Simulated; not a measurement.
# C2H6Ge: a spread of methods and bases, part 2 of 2

Gaussian basis; the settings change from run to run. Earlier steps stand in the parts before.

## Step 7: BCCD(T)/def2-mTZVP

This run has atoms shaken by 0.03 Å, high accuracy.

Contents of in.yaml:

```yaml
crystal:
  periodic: [false, false, false]
  atoms:
    - {symbol: C, position_ang: [-0.770550, 0.810462, -1.100002]}
    - {symbol: C, position_ang: [0.013849, 0.799542, -0.087256]}
    - {symbol: Ge, position_ang: [0.538515, -0.930504, 0.796242]}
    - {symbol: H, position_ang: [-1.229116, -0.090034, -1.509907]}
    - {symbol: H, position_ang: [-1.063512, 1.801310, -1.519821]}
    - {symbol: H, position_ang: [0.500775, 1.668036, 0.327350]}
    - {symbol: H, position_ang: [2.119478, -1.163676, 0.674203]}
    - {symbol: H, position_ang: [-0.190407, -1.992142, 0.089345]}
    - {symbol: H, position_ang: [0.116239, -0.882954, 2.256027]}
basis:
  gaussian: {orbitals: def2-mTZVP}
hamiltonian: {xc: {name: HF}}
correlation: {method: bccd_t}
accuracy: high
```

Started as:

```console
$ dft run in.yaml --threads 2 --pin off --events-out ev --progress --plain --max-ram 31744MiB --backend cpu
```

Log, shortened:

```text
Functional definition: HF
  name "HF"
  cite "Fock, Z. Phys. 61, 126 (1930) doi:10.1007/BF01340294"
  parent pbe
[...]
1885 factors; integrals over basis functions are off by at most 4.6e-9 eV
[...]
mean field -58628.62155019 eV, -2154.5621020625 hartree, gradient 5.6e-9 eV, S^2 0.000000; 0 other end points of the search recorded, 0 dependent functions left out
11 core orbitals not correlated: weight in the atoms' cores, before any rotation towards them, 1.000 or more for the frozen orbitals, at most 0.000 for the correlated occupied ones
reference -58628.62155019 eV, -2154.5621020625 hartree; 14, 14 occupied and 67, 67 virtual orbitals, 1885 factors
second order -12.73316251 eV of doubles, -0.00000000 eV of singles
cycle   1  -13.02595986 eV  change   -2.9e-1 eV  update   9.5e-2
[...]
cycle  20  -13.60556612 eV  change   -1.8e-9 eV  update   1.2e-9
perturbative correction -0.55344922 eV, -0.0203388836 hartree
Total energy: -58642.78056552 eV, -2155.0824362787 hartree
```

It took 13 s on 2 threads, shared host; peak memory 0.77 GiB.

## Step 8: SPW92/def2-SVPD

Options: density fitting with cc-pVTZ-jkfit, relativity set to none.

Contents of in.yaml:

```yaml
crystal:
  periodic: [false, false, false]
  atoms:
    - {symbol: C, position_ang: [-0.771401, 0.825445, -1.091141]}
    - {symbol: C, position_ang: [0.063860, 0.755049, -0.061888]}
    - {symbol: Ge, position_ang: [0.543391, -0.913917, 0.798726]}
    - {symbol: H, position_ang: [-1.239228, -0.059102, -1.514401]}
    - {symbol: H, position_ang: [-1.026998, 1.772127, -1.559635]}
    - {symbol: H, position_ang: [0.503131, 1.673927, 0.320650]}
    - {symbol: H, position_ang: [2.061773, -1.150765, 0.712597]}
    - {symbol: H, position_ang: [-0.196937, -2.060911, 0.091120]}
    - {symbol: H, position_ang: [0.150911, -0.888253, 2.286772]}
basis:
  gaussian: {orbitals: def2-SVPD, fitting: {mean_field: cc-pVTZ-jkfit}}
hamiltonian: {xc: {name: SPW92}, pseudopotentials: {relativity: none}}
output: {forces: true}
```

Launched as before.

Log, shortened:

```text
Functional definition: SPW92
  name "SPW92"
  cite "Dirac, Proc. Camb. Phil. Soc. 26, 376 (1930) doi:10.1017/S0305004100016108"
  cite "Slater, Phys. Rev. 81, 385 (1951) doi:10.1103/PhysRev.81.385"
  cite "Perdew & Wang, Phys. Rev. B 45, 13244 (1992) doi:10.1103/PhysRevB.45.13244"
[...]
545 factors; integrals over basis functions are off by at most 1.4e-1 eV
[...]
mean field -58573.33054254 eV, -2152.5301950088 hartree, gradient 4.9e-5 eV, S^2 0.000000; 0 other end points of the search recorded, 0 dependent functions left out
[...]
reference -58573.33057998 eV, -2152.5301963848 hartree; 25, 25 occupied and 101, 101 virtual orbitals, 545 factors
Total energy: -58573.33057998 eV, -2152.5301963848 hartree
Atom 0 at    -0.771401     0.825445    -1.091141 Å, force    -0.010998    -0.023262    -0.009468 eV/Å
Atom 1 at     0.063860     0.755049    -0.061888 Å, force     0.191873    -0.708334     0.350505 eV/Å
Atom 2 at     0.543391    -0.913917     0.798726 Å, force    -0.059271     0.247355    -0.113280 eV/Å
Atom 3 at    -1.239228    -0.059102    -1.514401 Å, force    -0.268031    -0.535424    -0.237244 eV/Å
Atom 4 at    -1.026998     1.772127    -1.559635 Å, force    -0.129796     0.545194    -0.248600 eV/Å
Atom 5 at     0.503131     1.673927     0.320650 Å, force     0.271408     0.510809     0.246142 eV/Å
Atom 6 at     2.061773    -1.150765     0.712597 Å, force     0.062832    -0.006342    -0.000682 eV/Å
Atom 7 at    -0.196937    -2.060911     0.091120 Å, force    -0.044870    -0.034018    -0.048843 eV/Å
Atom 8 at     0.150911    -0.888253     2.286772 Å, force    -0.013147     0.004022     0.061469 eV/Å
Dipole moment:    -0.032099     0.096195    -0.055092 e Å
```

It took 0.86 s on 2 threads, shared host.

Largest force 0.813 eV/Å, dipole 0.55 D.

## Step 9: B97M-V/def2-mTZVPP

Set apart from the defaults: atoms shaken by 0.15 Å, high accuracy, the search for lower states set to full.

Contents of in.yaml:

```yaml
crystal:
  periodic: [false, false, false]
  atoms:
    - {symbol: C, position_ang: [-0.702439, 1.112866, -1.016112]}
    - {symbol: C, position_ang: [0.121499, 1.168124, -0.082709]}
    - {symbol: Ge, position_ang: [0.222968, -0.997826, 1.031054]}
    - {symbol: H, position_ang: [-1.066470, -0.344554, -1.617179]}
    - {symbol: H, position_ang: [-0.924768, 1.939274, -1.561278]}
    - {symbol: H, position_ang: [0.219278, 1.523017, 0.329604]}
    - {symbol: H, position_ang: [1.797377, -1.533764, 0.644612]}
    - {symbol: H, position_ang: [0.009359, -1.846722, 0.138049]}
    - {symbol: H, position_ang: [0.304610, -1.022985, 2.510708]}
basis:
  gaussian: {orbitals: def2-mTZVPP}
hamiltonian: {xc: {name: B97M-V}}
accuracy: high
scf: {lower_state_search: full}
```

Same command.

Log, shortened:

```text
Functional definition: B97M-V
  name "B97M-V"
  cite "Mardirossian & Head-Gordon, J. Chem. Phys. 142, 074111 (2015) doi:10.1063/1.4907719"
  cite "Becke, J. Chem. Phys. 107, 8554 (1997) doi:10.1063/1.475007"
  cite "Vydrov & Van Voorhis, J. Chem. Phys. 133, 244103 (2010) doi:10.1063/1.3521275"
  # Of w^i u^j: cxij and so on, Table III.
[...]
  gx(w, u) = cx00 + cx01*u + cx02*u^2 + (cx10 + cx11*u)*w
  gss(w, u) = css00 + css02*u^2 + css10*w + (css32*w^3 + css42*w^4)*u^2
  gos(w, u) = cos00 + cos01*u + cos03*u^3 + cos10*w + cos32*w^3*u^2
[...]
      + integral(e_c_pw_mod_opposite_spin*gos(b97_w_opposite, b97_u_opposite)) + vv10(b, c)
2186 factors; integrals over basis functions are off by at most 1.4e-8 eV
[...]
mean field -58655.89665197 eV, -2155.5644435653 hartree, gradient 7.7e-8 eV, S^2 0.000000; 0 other end points of the search recorded, 0 dependent functions left out
reference -58655.89665731 eV, -2155.5644437615 hartree; 25, 25 occupied and 79, 79 virtual orbitals, 2186 factors
Total energy: -58655.89665731 eV, -2155.5644437615 hartree
```

Run time: 20 s. Hardware: 2 threads, shared host; peak memory 0.52 GiB.

## Step 10: PBE-QIDH/def2-TZVPD

Options: high accuracy.

Contents of in.yaml:

```yaml
crystal:
  periodic: [false, false, false]
  atoms:
    - {symbol: C, position_ang: [-0.771401, 0.825445, -1.091141]}
    - {symbol: C, position_ang: [0.063860, 0.755049, -0.061888]}
    - {symbol: Ge, position_ang: [0.543391, -0.913917, 0.798726]}
    - {symbol: H, position_ang: [-1.239228, -0.059102, -1.514401]}
    - {symbol: H, position_ang: [-1.026998, 1.772127, -1.559635]}
    - {symbol: H, position_ang: [0.503131, 1.673927, 0.320650]}
    - {symbol: H, position_ang: [2.061773, -1.150765, 0.712597]}
    - {symbol: H, position_ang: [-0.196937, -2.060911, 0.091120]}
    - {symbol: H, position_ang: [0.150911, -0.888253, 2.286772]}
basis:
  gaussian: {orbitals: def2-TZVPD}
hamiltonian: {xc: {name: PBE-QIDH}}
accuracy: high
output: {forces: true}
```

Launched as before.

Log, shortened:

```text
Functional definition: PBE-QIDH
  name "PBE-QIDH"
  cite "Brémond, Sancho-García, Pérez-Jiménez & Adamo, J. Chem. Phys. 141, 031101 (2014) doi:10.1063/1.4890314"
  cite "Perdew, Burke & Ernzerhof, Phys. Rev. Lett. 77, 3865 (1996) doi:10.1103/PhysRevLett.77.3865"
[...]
3070 factors; integrals over basis functions are off by at most 4.7e-9 eV
[...]
mean field -58664.63947146 eV, -2155.8857362553 hartree, gradient 9.8e-8 eV, S^2 0.000000; 0 other end points of the search recorded, 0 dependent functions left out
11 core orbitals not correlated: weight in the atoms' cores, before any rotation towards them, 1.000 or more for the frozen orbitals, at most 0.000 for the correlated occupied ones
reference -58664.63947279 eV, -2155.8857363043 hartree; 14, 14 occupied and 157, 157 virtual orbitals, 3070 factors
second order -17.89688060 eV of doubles, -0.00000000 eV of singles
[...]
Total energy: -58670.60509966 eV, -2156.1049690480 hartree
Atom 0 at    -0.771401     0.825445    -1.091141 Å, force    -0.089358     0.014109    -0.111338 eV/Å
Atom 1 at     0.063860     0.755049    -0.061888 Å, force     0.101599    -0.028953     0.127854 eV/Å
Atom 2 at     0.543391    -0.913917     0.798726 Å, force    -0.003602    -0.014892    -0.002399 eV/Å
Atom 3 at    -1.239228    -0.059102    -1.514401 Å, force     0.071303     0.106191     0.069806 eV/Å
Atom 4 at    -1.026998     1.772127    -1.559635 Å, force     0.041019    -0.121549     0.070167 eV/Å
Atom 5 at     0.503131     1.673927     0.320650 Å, force    -0.071323    -0.099905    -0.069954 eV/Å
Atom 6 at     2.061773    -1.150765     0.712597 Å, force    -0.153067     0.028190     0.002525 eV/Å
Atom 7 at    -0.196937    -2.060911     0.091120 Å, force     0.069492     0.114354     0.065382 eV/Å
Atom 8 at     0.150911    -0.888253     2.286772 Å, force     0.033936     0.002455    -0.152043 eV/Å
Dipole moment:    -0.036684     0.096762    -0.060742 e Å
```

Wall time 35 s (2 threads, shared host); peak memory 0.97 GiB.

Largest force 0.166 eV/Å, dipole 0.58 D.

## Step 11: The runs in one table

| level | charge | multiplicity | geometry | functions | energy (eV) | time |
| --- | --- | --- | --- | --- | --- | --- |
| r2SCAN0/STO-3G | 0 | 1 | relaxed, point charge | 34 | -58013.980 | 2.4 s |
| SPW92/def2-mTZVPP | 0 | 1 | shaken | 104 | -58580.197 | 0.75 s |
| PBE0/def2-TZVPD | 0 | 3 | shaken | 182 | -58674.357 | 5.5 s |
| wB97M-V/ANO-RCC-VTZP | 0 | 1 | shaken | 187 | -59268.307 | 18 s |
| rPW86-PBE/def2-SVPD | 0 | 1 | relaxed | 126 | -58707.698 | 3.8 s |
| BCCD(T)/def2-mTZVP | 0 | 1 | shaken | 92 | -58642.781 | 13 s |
| SPW92/def2-SVPD | 0 | 1 | relaxed | 126 | -58573.331 | 0.86 s |
| B97M-V/def2-mTZVPP | 0 | 1 | shaken | 104 | -58655.897 | 20 s |
| PBE-QIDH/def2-TZVPD | 0 | 1 | relaxed | 182 | -58670.605 | 35 s |

## Step 12: Summary of results

What follows sums up all 2 parts.

| quantity | value |
| --- | --- |
| runs | 9 |
| quickest | SPW92/def2-mTZVPP, 0.75 s |
| slowest | PBE-QIDH/def2-TZVPD, 35 s |
| spread of total energies, same state and geometry | 134.4 eV |
| dipole, same state and geometry | 0.55 to 0.61 D |

PBE-QIDH/def2-TZVPD took 46 times as long as SPW92/def2-mTZVPP. The jobs differ in tasks and options as well as level. At the PBE0-D4/def2-TZVP geometry and in the same state, runs without warnings or point charges leave forces up to 0.81 eV/Å (SPW92/def2-SVPD), against 45.7 eV/Å where the atoms were moved. At that geometry and state the dipole changes by 9 % between the lowest and highest value.
